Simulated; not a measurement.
**GaCO (quartet): PBE, r2SCAN, PBE0, B3LYP, CAM-B3LYP over vertical spin and charge gaps and displaced geometries, cc-pVDZ**

How well do these functionals follow the top wave-function level for GaCO (quartet) over vertical spin and charge gaps and displaced geometries?

Computed with an electronic-structure code, Gaussian basis. Level: cc-pVDZ, all electrons in the functionals.

The runs, in order: PBE, r2SCAN, PBE0, B3LYP, CAM-B3LYP, at charge 0, quartet; charge 0, doublet; charge 0, sextet; charge 1, triplet; charge 1, quintet; displaced geometry v1; displaced geometry v2 (not every functional at every point).

29 further runs of the same task are left out: 4 for a known fault of the program, 11 that didn't finish, 14 set aside as unsound or not needed.

**1. The system**

The geometry is a PBE0/def2-TZVP stationary point (not a proven minimum). No spin-orbit coupling is included. The filled d shell of Ga may be among the frozen orbitals whatever the setting's name suggests; the logs give the count.

3 atoms, charge 0, spin multiplicity 4.

Atoms are counted from 1 here; the program's logs count them from 0.

Bond lengths: Ga1–C2 1.839 Å, C2–O3 1.161 Å. Angles: Ga1–C2–O3 180.0°.

Coordinates:

```
Ga    0.0000    0.0000    1.6132
C     0.0000    0.0000   -0.2262
O     0.0000    0.0000   -1.3870
```

No dispersion term is added. B3LYP takes the VWN-RPA correlation.

The geometry shown and the zero of energy belong to the point charge 0, quartet. The yardstick, UCCSD(T), and other wave-function levels (R restricted, U unrestricted, valence and pair active spaces) come from earlier runs.

**2. PBE, charge 0, quartet**

Input file in.yaml:

```yaml
crystal:
  periodic: [false, false, false]
  atoms:
    - {symbol: Ga, position_ang: [0.000000, 0.000000, 1.613200]}
    - {symbol: C, position_ang: [0.000000, 0.000000, -0.226200]}
    - {symbol: O, position_ang: [0.000000, 0.000000, -1.387000]}
basis:
  gaussian: {orbitals: cc-pVDZ}
magnetization: {spin_polarized: true, initial_magnetization: 3}
hamiltonian: {xc: {name: PBE}}
output: {orbitals: {seedname: orbitals}}
```

Started as:

```bash
$ dft run in.yaml --threads 1 --pin off --events-out ev --progress --plain --max-ram 2393MiB
```

Log, shortened:

```text
Functional definition: PBE
  name "PBE"
  cite "Perdew, Burke & Ernzerhof, Phys. Rev. Lett. 77, 3865 (1996) doi:10.1103/PhysRevLett.77.3865"
  parent pbe
[...]
693 factors; their error is unknown
[...]
mean field -55446.62634840 eV, -2037.6259352305 hartree, gradient 2.8e-5 eV, S^2 3.751514; 0 other end points of the search recorded, 0 dependent functions left out
reference -55446.62638120 eV, -2037.6259364357 hartree; 24, 21 occupied and 31, 34 virtual orbitals, 693 factors
Total energy: -55446.62638120 eV, -2037.6259364357 hartree
```

It took 1.2 s on 1 thread of Arm Neoverse V2, shared host.

From the report: ⟨S²⟩ of the determinant 3.752 (pure quartet: 3.75).

**3. PBE, charge 0, doublet**

in.yaml, as its differences from that of step 2:

```diff
@@ -8,3 +8,3 @@
   gaussian: {orbitals: cc-pVDZ}
-magnetization: {spin_polarized: true, initial_magnetization: 3}
+magnetization: {spin_polarized: true, initial_magnetization: 1}
 hamiltonian: {xc: {name: PBE}}
```

Launched as before.

Log, shortened:

```text
Functional definition: PBE
  name "PBE"
  cite "Perdew, Burke & Ernzerhof, Phys. Rev. Lett. 77, 3865 (1996) doi:10.1103/PhysRevLett.77.3865"
  parent pbe
[...]
693 factors; their error is unknown
[...]
mean field -55448.11647615 eV, -2037.6806964154 hartree, gradient 2.9e-5 eV, S^2 0.751766; 7 other end points of the search recorded, 0 dependent functions left out
reference -55448.11650452 eV, -2037.6806974579 hartree; 23, 22 occupied and 32, 33 virtual orbitals, 693 factors
Total energy: -55448.11650452 eV, -2037.6806974579 hartree
```

It took 6 s on 1 thread of Arm Neoverse V2, shared host.

From the report: ⟨S²⟩ of the determinant 0.752 (pure doublet: 0.75).

From charge 0, quartet: -34.4 kcal/mol.

**4. PBE, charge 0, sextet**

in.yaml, as its differences from that of step 3:

```diff
@@ -8,3 +8,3 @@
   gaussian: {orbitals: cc-pVDZ}
-magnetization: {spin_polarized: true, initial_magnetization: 1}
+magnetization: {spin_polarized: true, initial_magnetization: 5}
 hamiltonian: {xc: {name: PBE}}
```

Same command.

Log, shortened:

```text
Functional definition: PBE
  name "PBE"
  cite "Perdew, Burke & Ernzerhof, Phys. Rev. Lett. 77, 3865 (1996) doi:10.1103/PhysRevLett.77.3865"
  parent pbe
[...]
693 factors; their error is unknown
[...]
mean field -55437.84843653 eV, -2037.3033529192 hartree, gradient 6.7e-6 eV, S^2 8.755682; 10 other end points of the search recorded, 0 dependent functions left out
reference -55437.84846749 eV, -2037.3033540571 hartree; 25, 20 occupied and 30, 35 virtual orbitals, 693 factors
Total energy: -55437.84846749 eV, -2037.3033540571 hartree
```

It took 8 s on 1 thread of Arm Neoverse V2, shared host.

From the report: ⟨S²⟩ of the determinant 8.756 (pure sextet: 8.75).

From charge 0, quartet: +202.4 kcal/mol.

**5. PBE, charge 1, triplet**

in.yaml, as its differences from that of step 4:

```diff
@@ -8,3 +8,4 @@
   gaussian: {orbitals: cc-pVDZ}
-magnetization: {spin_polarized: true, initial_magnetization: 5}
+total_charge: 1
+magnetization: {spin_polarized: true, initial_magnetization: 2}
 hamiltonian: {xc: {name: PBE}}
```

Same command.

Log, shortened:

```text
Functional definition: PBE
  name "PBE"
  cite "Perdew, Burke & Ernzerhof, Phys. Rev. Lett. 77, 3865 (1996) doi:10.1103/PhysRevLett.77.3865"
  parent pbe
[...]
693 factors; their error is unknown
[...]
mean field -55438.96945070 eV, -2037.3445494300 hartree, gradient 5.7e-5 eV, S^2 2.001676; 4 other end points of the search recorded, 0 dependent functions left out
reference -55438.96948396 eV, -2037.3445506525 hartree; 23, 21 occupied and 32, 34 virtual orbitals, 693 factors
Total energy: -55438.96948396 eV, -2037.3445506525 hartree
```

Wall time 3.1 s (1 thread of Arm Neoverse V2, shared host).

From the report: ⟨S²⟩ of the determinant 2.002 (pure triplet: 2.00).

From charge 0, quartet: +176.6 kcal/mol.

**6. PBE, charge 1, quintet**

in.yaml, as its differences from that of step 5:

```diff
@@ -9,3 +9,3 @@
 total_charge: 1
-magnetization: {spin_polarized: true, initial_magnetization: 2}
+magnetization: {spin_polarized: true, initial_magnetization: 4}
 hamiltonian: {xc: {name: PBE}}
```

Launched as before.

Log, shortened:

```text
Functional definition: PBE
  name "PBE"
  cite "Perdew, Burke & Ernzerhof, Phys. Rev. Lett. 77, 3865 (1996) doi:10.1103/PhysRevLett.77.3865"
  parent pbe
[...]
693 factors; their error is unknown
[...]
mean field -55432.95330720 eV, -2037.1234602344 hartree, gradient 1.4e-5 eV, S^2 6.004691; 5 other end points of the search recorded, 0 dependent functions left out
reference -55432.95334041 eV, -2037.1234614549 hartree; 24, 20 occupied and 31, 35 virtual orbitals, 693 factors
Total energy: -55432.95334041 eV, -2037.1234614549 hartree
```

Wall time 5.5 s (1 thread of Arm Neoverse V2, shared host).

From the report: ⟨S²⟩ of the determinant 6.005 (pure quintet: 6.00).

From charge 0, quartet: +315.3 kcal/mol.

**7. PBE, displaced geometry v1**

Input file in.yaml:

```yaml
crystal:
  periodic: [false, false, false]
  atoms:
    - {symbol: Ga, position_ang: [-0.015433, -0.009008, 1.634840]}
    - {symbol: C, position_ang: [-0.016266, -0.025151, -0.215713]}
    - {symbol: O, position_ang: [0.031698, 0.034159, -1.419127]}
basis:
  gaussian: {orbitals: cc-pVDZ}
magnetization: {spin_polarized: true, initial_magnetization: 3}
hamiltonian: {xc: {name: PBE}}
output: {orbitals: {seedname: orbitals}}
```

The command is unchanged.

Log, shortened:

```text
Functional definition: PBE
  name "PBE"
  cite "Perdew, Burke & Ernzerhof, Phys. Rev. Lett. 77, 3865 (1996) doi:10.1103/PhysRevLett.77.3865"
  parent pbe
[...]
693 factors; their error is unknown
[...]
mean field -55446.64151866 eV, -2037.6264927273 hartree, gradient 4.2e-5 eV, S^2 3.751594; 0 other end points of the search recorded, 0 dependent functions left out
reference -55446.64155130 eV, -2037.6264939268 hartree; 24, 21 occupied and 31, 34 virtual orbitals, 693 factors
Total energy: -55446.64155130 eV, -2037.6264939268 hartree
```

Wall time 1.1 s (1 thread of Arm Neoverse V2, shared host).

From the report: ⟨S²⟩ of the determinant 3.752 (pure quartet: 3.75).

From charge 0, quartet: -0.3 kcal/mol.

**8. PBE, displaced geometry v2**

Input file in.yaml:

```yaml
crystal:
  periodic: [false, false, false]
  atoms:
    - {symbol: Ga, position_ang: [0.084376, 0.005225, 1.608198]}
    - {symbol: C, position_ang: [-0.080498, 0.013599, -0.219609]}
    - {symbol: O, position_ang: [-0.003878, -0.018825, -1.388589]}
basis:
  gaussian: {orbitals: cc-pVDZ}
magnetization: {spin_polarized: true, initial_magnetization: 3}
hamiltonian: {xc: {name: PBE}}
output: {orbitals: {seedname: orbitals}}
```

The command is unchanged.

Log, shortened:

```text
Functional definition: PBE
  name "PBE"
  cite "Perdew, Burke & Ernzerhof, Phys. Rev. Lett. 77, 3865 (1996) doi:10.1103/PhysRevLett.77.3865"
  parent pbe
[...]
693 factors; their error is unknown
[...]
mean field -55446.61821507 eV, -2037.6256363360 hartree, gradient 3.0e-5 eV, S^2 3.751551; 0 other end points of the search recorded, 0 dependent functions left out
reference -55446.61824782 eV, -2037.6256375396 hartree; 24, 21 occupied and 31, 34 virtual orbitals, 693 factors
Total energy: -55446.61824782 eV, -2037.6256375396 hartree
```

It took 1.2 s on 1 thread of Arm Neoverse V2, shared host.

From the report: ⟨S²⟩ of the determinant 3.752 (pure quartet: 3.75).

From charge 0, quartet: +0.2 kcal/mol.

**9. r2SCAN, charge 0, quartet**

Input file in.yaml:

```yaml
crystal:
  periodic: [false, false, false]
  atoms:
    - {symbol: Ga, position_ang: [0.000000, 0.000000, 1.613200]}
    - {symbol: C, position_ang: [0.000000, 0.000000, -0.226200]}
    - {symbol: O, position_ang: [0.000000, 0.000000, -1.387000]}
basis:
  gaussian: {orbitals: cc-pVDZ}
magnetization: {spin_polarized: true, initial_magnetization: 3}
hamiltonian: {xc: {name: r2SCAN}}
```

Same command.

Log, shortened:

```text
Functional definition: r2SCAN
  name "r2SCAN"
  cite "Furness, Kaplan, Ning, Perdew & Sun, J. Phys. Chem. Lett. 11, 8208 (2020) doi:10.1021/acs.jpclett.0c02405"
  cite "Furness, Kaplan, Ning, Perdew & Sun, J. Phys. Chem. Lett. 11, 9248 (2020) doi:10.1021/acs.jpclett.0c03077"
  parent r2scan
[...]
693 factors; their error is unknown
[...]
mean field -55456.11813624 eV, -2037.9747519997 hartree, gradient 1.4e-5 eV, S^2 3.753694; 0 other end points of the search recorded, 0 dependent functions left out
reference -55456.11814736 eV, -2037.9747524086 hartree; 24, 21 occupied and 31, 34 virtual orbitals, 693 factors
Total energy: -55456.11814736 eV, -2037.9747524086 hartree
```

Run time: 3.3 s. Hardware: 1 thread of Arm Neoverse V2, shared host.

From the report: ⟨S²⟩ of the determinant 3.754 (pure quartet: 3.75).

**10. r2SCAN, charge 0, doublet**

in.yaml, as its differences from that of step 9:

```diff
@@ -8,3 +8,4 @@
   gaussian: {orbitals: cc-pVDZ}
-magnetization: {spin_polarized: true, initial_magnetization: 3}
+magnetization: {spin_polarized: true, initial_magnetization: 1}
 hamiltonian: {xc: {name: r2SCAN}}
+output: {forces: true}
```

The command is unchanged.

Log:

```text
Functional definition: r2SCAN
  name "r2SCAN"
  cite "Furness, Kaplan, Ning, Perdew & Sun, J. Phys. Chem. Lett. 11, 8208 (2020) doi:10.1021/acs.jpclett.0c02405"
  cite "Furness, Kaplan, Ning, Perdew & Sun, J. Phys. Chem. Lett. 11, 9248 (2020) doi:10.1021/acs.jpclett.0c03077"
  parent r2scan
  parameter k0 = 0.174
  parameter k1 = 0.065
  parameter a1 = 4.9479
  exchange = r2scan_x(k0 = k0, k1 = k1, a1 = a1)
  correlation = r2scan_c
693 factors; their error is unknown
mean field evaluation 1: about -55455.2179 eV, gradient 2.1e1 eV
mean field evaluation 2: about -55447.0380 eV, gradient 4.7e1 eV
mean field evaluation 4: about -55457.3008 eV, gradient 2.8e0 eV
mean field evaluation 8: about -55457.3652 eV, gradient 4.2e-2 eV
mean field evaluation 16: about -55457.3410 eV, gradient 1.1e-4 eV
mean field evaluation 32: about -55457.3410 eV, gradient 2.8e-4 eV
mean field -55457.34103080 eV, -2038.0196925461 hartree, gradient 2.2e-5 eV, S^2 0.754052; 5 other end points of the search recorded, 0 dependent functions left out
the calculation of the forces begins
reference -55457.34104136 eV, -2038.0196929341 hartree; 23, 22 occupied and 32, 33 virtual orbitals, 693 factors
Total energy: -55457.34104136 eV, -2038.0196929341 hartree
Atom 0 at     0.000000     0.000000     1.613200 Å, force     0.000000    -0.000000     4.285224 eV/Å
Atom 1 at     0.000000     0.000000    -0.226200 Å, force    -0.000000     0.000000    -3.658355 eV/Å
Atom 2 at     0.000000     0.000000    -1.387000 Å, force     0.000000     0.000000    -0.626869 eV/Å
Dipole moment:     0.000000    -0.000000    -0.152334 e Å
```

It took 11 s on 1 thread of Arm Neoverse V2, shared host.

From the report: ⟨S²⟩ of the determinant 0.754 (pure doublet: 0.75).

From charge 0, quartet: -28.2 kcal/mol.

**11. r2SCAN, charge 0, sextet**

in.yaml, as its differences from that of step 10:

```diff
@@ -8,3 +8,3 @@
   gaussian: {orbitals: cc-pVDZ}
-magnetization: {spin_polarized: true, initial_magnetization: 1}
+magnetization: {spin_polarized: true, initial_magnetization: 5}
 hamiltonian: {xc: {name: r2SCAN}}
```

Same command.

Log:

```text
Functional definition: r2SCAN
  name "r2SCAN"
  cite "Furness, Kaplan, Ning, Perdew & Sun, J. Phys. Chem. Lett. 11, 8208 (2020) doi:10.1021/acs.jpclett.0c02405"
  cite "Furness, Kaplan, Ning, Perdew & Sun, J. Phys. Chem. Lett. 11, 9248 (2020) doi:10.1021/acs.jpclett.0c03077"
  parent r2scan
  parameter k0 = 0.174
  parameter k1 = 0.065
  parameter a1 = 4.9479
  exchange = r2scan_x(k0 = k0, k1 = k1, a1 = a1)
  correlation = r2scan_c
693 factors; their error is unknown
mean field evaluation 1: about -55445.1494 eV, gradient 2.0e1 eV
mean field evaluation 2: about -55439.9602 eV, gradient 3.2e1 eV
mean field evaluation 4: about -55447.7259 eV, gradient 2.0e0 eV
mean field evaluation 8: about -55447.7506 eV, gradient 2.7e-2 eV
mean field evaluation 16: about -55447.7255 eV, gradient 3.0e-5 eV
mean field evaluation 32: about -55446.2447 eV, gradient 1.7e-2 eV
mean field evaluation 64: about -55447.3795 eV, gradient 4.4e0 eV
mean field -55447.72545413 eV, -2037.6663266211 hartree, gradient 3.0e-5 eV, S^2 8.762612; 8 other end points of the search recorded, 0 dependent functions left out
the calculation of the forces begins
reference -55447.72546534 eV, -2037.6663270329 hartree; 25, 20 occupied and 30, 35 virtual orbitals, 693 factors
Total energy: -55447.72546534 eV, -2037.6663270329 hartree
Atom 0 at     0.000000     0.000000     1.613200 Å, force     0.000000    -0.000000     2.072887 eV/Å
Atom 1 at     0.000000     0.000000    -0.226200 Å, force    -0.000000     0.000000    16.502914 eV/Å
Atom 2 at     0.000000     0.000000    -1.387000 Å, force    -0.000000    -0.000000   -18.575801 eV/Å
Dipole moment:     0.000000    -0.000000    -0.351304 e Å
```

Run time: 16 s. Hardware: 1 thread of Arm Neoverse V2, shared host.

From the report: ⟨S²⟩ of the determinant 8.763 (pure sextet: 8.75).

From charge 0, quartet: +193.5 kcal/mol.

**12. r2SCAN, charge 1, triplet**

in.yaml, as its differences from that of step 11:

```diff
@@ -8,4 +8,4 @@
   gaussian: {orbitals: cc-pVDZ}
-magnetization: {spin_polarized: true, initial_magnetization: 5}
+total_charge: 1
+magnetization: {spin_polarized: true, initial_magnetization: 2}
 hamiltonian: {xc: {name: r2SCAN}}
-output: {forces: true}
```

The command is unchanged.

Log, shortened:

```text
Functional definition: r2SCAN
  name "r2SCAN"
  cite "Furness, Kaplan, Ning, Perdew & Sun, J. Phys. Chem. Lett. 11, 8208 (2020) doi:10.1021/acs.jpclett.0c02405"
  cite "Furness, Kaplan, Ning, Perdew & Sun, J. Phys. Chem. Lett. 11, 9248 (2020) doi:10.1021/acs.jpclett.0c03077"
  parent r2scan
[...]
693 factors; their error is unknown
[...]
mean field -55448.27767378 eV, -2037.6866203189 hartree, gradient 6.7e-5 eV, S^2 2.003440; 3 other end points of the search recorded, 0 dependent functions left out
reference -55448.27768553 eV, -2037.6866207507 hartree; 23, 21 occupied and 32, 34 virtual orbitals, 693 factors
Total energy: -55448.27768553 eV, -2037.6866207507 hartree
```

Wall time 8.5 s (1 thread of Arm Neoverse V2, shared host).

From the report: ⟨S²⟩ of the determinant 2.003 (pure triplet: 2.00).

From charge 0, quartet: +180.8 kcal/mol.

**13. r2SCAN, charge 1, quintet**

in.yaml, as its differences from that of step 12:

```diff
@@ -9,3 +9,3 @@
 total_charge: 1
-magnetization: {spin_polarized: true, initial_magnetization: 2}
+magnetization: {spin_polarized: true, initial_magnetization: 4}
 hamiltonian: {xc: {name: r2SCAN}}
```

Launched as before.

Log, shortened:

```text
Functional definition: r2SCAN
  name "r2SCAN"
  cite "Furness, Kaplan, Ning, Perdew & Sun, J. Phys. Chem. Lett. 11, 8208 (2020) doi:10.1021/acs.jpclett.0c02405"
  cite "Furness, Kaplan, Ning, Perdew & Sun, J. Phys. Chem. Lett. 11, 9248 (2020) doi:10.1021/acs.jpclett.0c03077"
  parent r2scan
[...]
693 factors; their error is unknown
[...]
mean field -55442.65046482 eV, -2037.4798242040 hartree, gradient 8.8e-5 eV, S^2 6.010770; 2 other end points of the search recorded, 0 dependent functions left out
reference -55442.65047698 eV, -2037.4798246507 hartree; 24, 20 occupied and 31, 35 virtual orbitals, 693 factors
Total energy: -55442.65047698 eV, -2037.4798246507 hartree
```

Run time: 8.5 s. Hardware: 1 thread of Arm Neoverse V2, shared host.

From the report: ⟨S²⟩ of the determinant 6.011 (pure quintet: 6.00).

From charge 0, quartet: +310.6 kcal/mol.

**14. r2SCAN, displaced geometry v1**

Input file in.yaml:

```yaml
crystal:
  periodic: [false, false, false]
  atoms:
    - {symbol: Ga, position_ang: [-0.015433, -0.009008, 1.634840]}
    - {symbol: C, position_ang: [-0.016266, -0.025151, -0.215713]}
    - {symbol: O, position_ang: [0.031698, 0.034159, -1.419127]}
basis:
  gaussian: {orbitals: cc-pVDZ}
magnetization: {spin_polarized: true, initial_magnetization: 3}
hamiltonian: {xc: {name: r2SCAN}}
output: {forces: true}
```

Same command.

Log:

```text
Functional definition: r2SCAN
  name "r2SCAN"
  cite "Furness, Kaplan, Ning, Perdew & Sun, J. Phys. Chem. Lett. 11, 8208 (2020) doi:10.1021/acs.jpclett.0c02405"
  cite "Furness, Kaplan, Ning, Perdew & Sun, J. Phys. Chem. Lett. 11, 9248 (2020) doi:10.1021/acs.jpclett.0c03077"
  parent r2scan
  parameter k0 = 0.174
  parameter k1 = 0.065
  parameter a1 = 4.9479
  exchange = r2scan_x(k0 = k0, k1 = k1, a1 = a1)
  correlation = r2scan_c
693 factors; their error is unknown
mean field evaluation 1: about -55447.7702 eV, gradient 3.5e1 eV
mean field evaluation 2: about -55294.2621 eV, gradient 1.4e2 eV
mean field evaluation 4: about -55453.8486 eV, gradient 2.3e1 eV
mean field evaluation 8: about -55456.1016 eV, gradient 4.6e-2 eV
mean field evaluation 16: about -55456.0798 eV, gradient 3.4e-5 eV
mean field -55456.07981399 eV, -2037.9733436832 hartree, gradient 3.4e-5 eV, S^2 3.753934; 0 other end points of the search recorded, 0 dependent functions left out
the calculation of the forces begins
reference -55456.07982504 eV, -2037.9733440891 hartree; 24, 21 occupied and 31, 34 virtual orbitals, 693 factors
Total energy: -55456.07982504 eV, -2037.9733440891 hartree
Atom 0 at    -0.015433    -0.009008     1.634840 Å, force    -0.046048    -0.067625    -0.167686 eV/Å
Atom 1 at    -0.016266    -0.025151    -0.215713 Å, force     0.219370     0.296270    -2.407214 eV/Å
Atom 2 at     0.031698     0.034159    -1.419127 Å, force    -0.173322    -0.228645     2.574899 eV/Å
Dipole moment:    -0.001426     0.001878     0.486651 e Å
```

Wall time 3.6 s (1 thread of Arm Neoverse V2, shared host).

From the report: ⟨S²⟩ of the determinant 3.754 (pure quartet: 3.75).

From charge 0, quartet: +0.9 kcal/mol.

**15. r2SCAN, displaced geometry v2**

Input file in.yaml:

```yaml
crystal:
  periodic: [false, false, false]
  atoms:
    - {symbol: Ga, position_ang: [0.084376, 0.005225, 1.608198]}
    - {symbol: C, position_ang: [-0.080498, 0.013599, -0.219609]}
    - {symbol: O, position_ang: [-0.003878, -0.018825, -1.388589]}
basis:
  gaussian: {orbitals: cc-pVDZ}
magnetization: {spin_polarized: true, initial_magnetization: 3}
hamiltonian: {xc: {name: r2SCAN}}
```

Launched as before.

Log, shortened:

```text
Functional definition: r2SCAN
  name "r2SCAN"
  cite "Furness, Kaplan, Ning, Perdew & Sun, J. Phys. Chem. Lett. 11, 8208 (2020) doi:10.1021/acs.jpclett.0c02405"
  cite "Furness, Kaplan, Ning, Perdew & Sun, J. Phys. Chem. Lett. 11, 9248 (2020) doi:10.1021/acs.jpclett.0c03077"
  parent r2scan
[...]
693 factors; their error is unknown
[...]
mean field -55456.09751118 eV, -2037.9739940431 hartree, gradient 6.6e-6 eV, S^2 3.753822; 0 other end points of the search recorded, 0 dependent functions left out
reference -55456.09752234 eV, -2037.9739944530 hartree; 24, 21 occupied and 31, 34 virtual orbitals, 693 factors
Total energy: -55456.09752234 eV, -2037.9739944530 hartree
```

It took 3.4 s on 1 thread of Arm Neoverse V2, shared host.

From the report: ⟨S²⟩ of the determinant 3.754 (pure quartet: 3.75).

From charge 0, quartet: +0.5 kcal/mol.

**16. PBE0, charge 0, quartet**

Input file in.yaml:

```yaml
crystal:
  periodic: [false, false, false]
  atoms:
    - {symbol: Ga, position_ang: [0.000000, 0.000000, 1.613200]}
    - {symbol: C, position_ang: [0.000000, 0.000000, -0.226200]}
    - {symbol: O, position_ang: [0.000000, 0.000000, -1.387000]}
basis:
  gaussian: {orbitals: cc-pVDZ}
magnetization: {spin_polarized: true, initial_magnetization: 3}
hamiltonian: {xc: {name: PBE0}}
output: {orbitals: {seedname: orbitals}}
```

Same command.

Log, shortened:

```text
Functional definition: PBE0
  name "PBE0"
  cite "Adamo & Barone, J. Chem. Phys. 110, 6158 (1999) doi:10.1063/1.478522"
  cite "Perdew, Burke & Ernzerhof, Phys. Rev. Lett. 77, 3865 (1996) doi:10.1103/PhysRevLett.77.3865"
  parent pbe
[...]
586 factors; integrals over basis functions are off by at most 1.3e-3 eV
[...]
mean field -55447.54087589 eV, -2037.6595434959 hartree, gradient 5.1e-5 eV, S^2 3.753129; 0 other end points of the search recorded, 0 dependent functions left out
reference -55447.54090048 eV, -2037.6595443996 hartree; 24, 21 occupied and 31, 34 virtual orbitals, 586 factors
Total energy: -55447.54090048 eV, -2037.6595443996 hartree
```

Run time: 1.9 s. Hardware: 1 thread of Arm Neoverse V2, shared host.

From the report: ⟨S²⟩ of the determinant 3.753 (pure quartet: 3.75).

(Continued in part 2 of 3.)
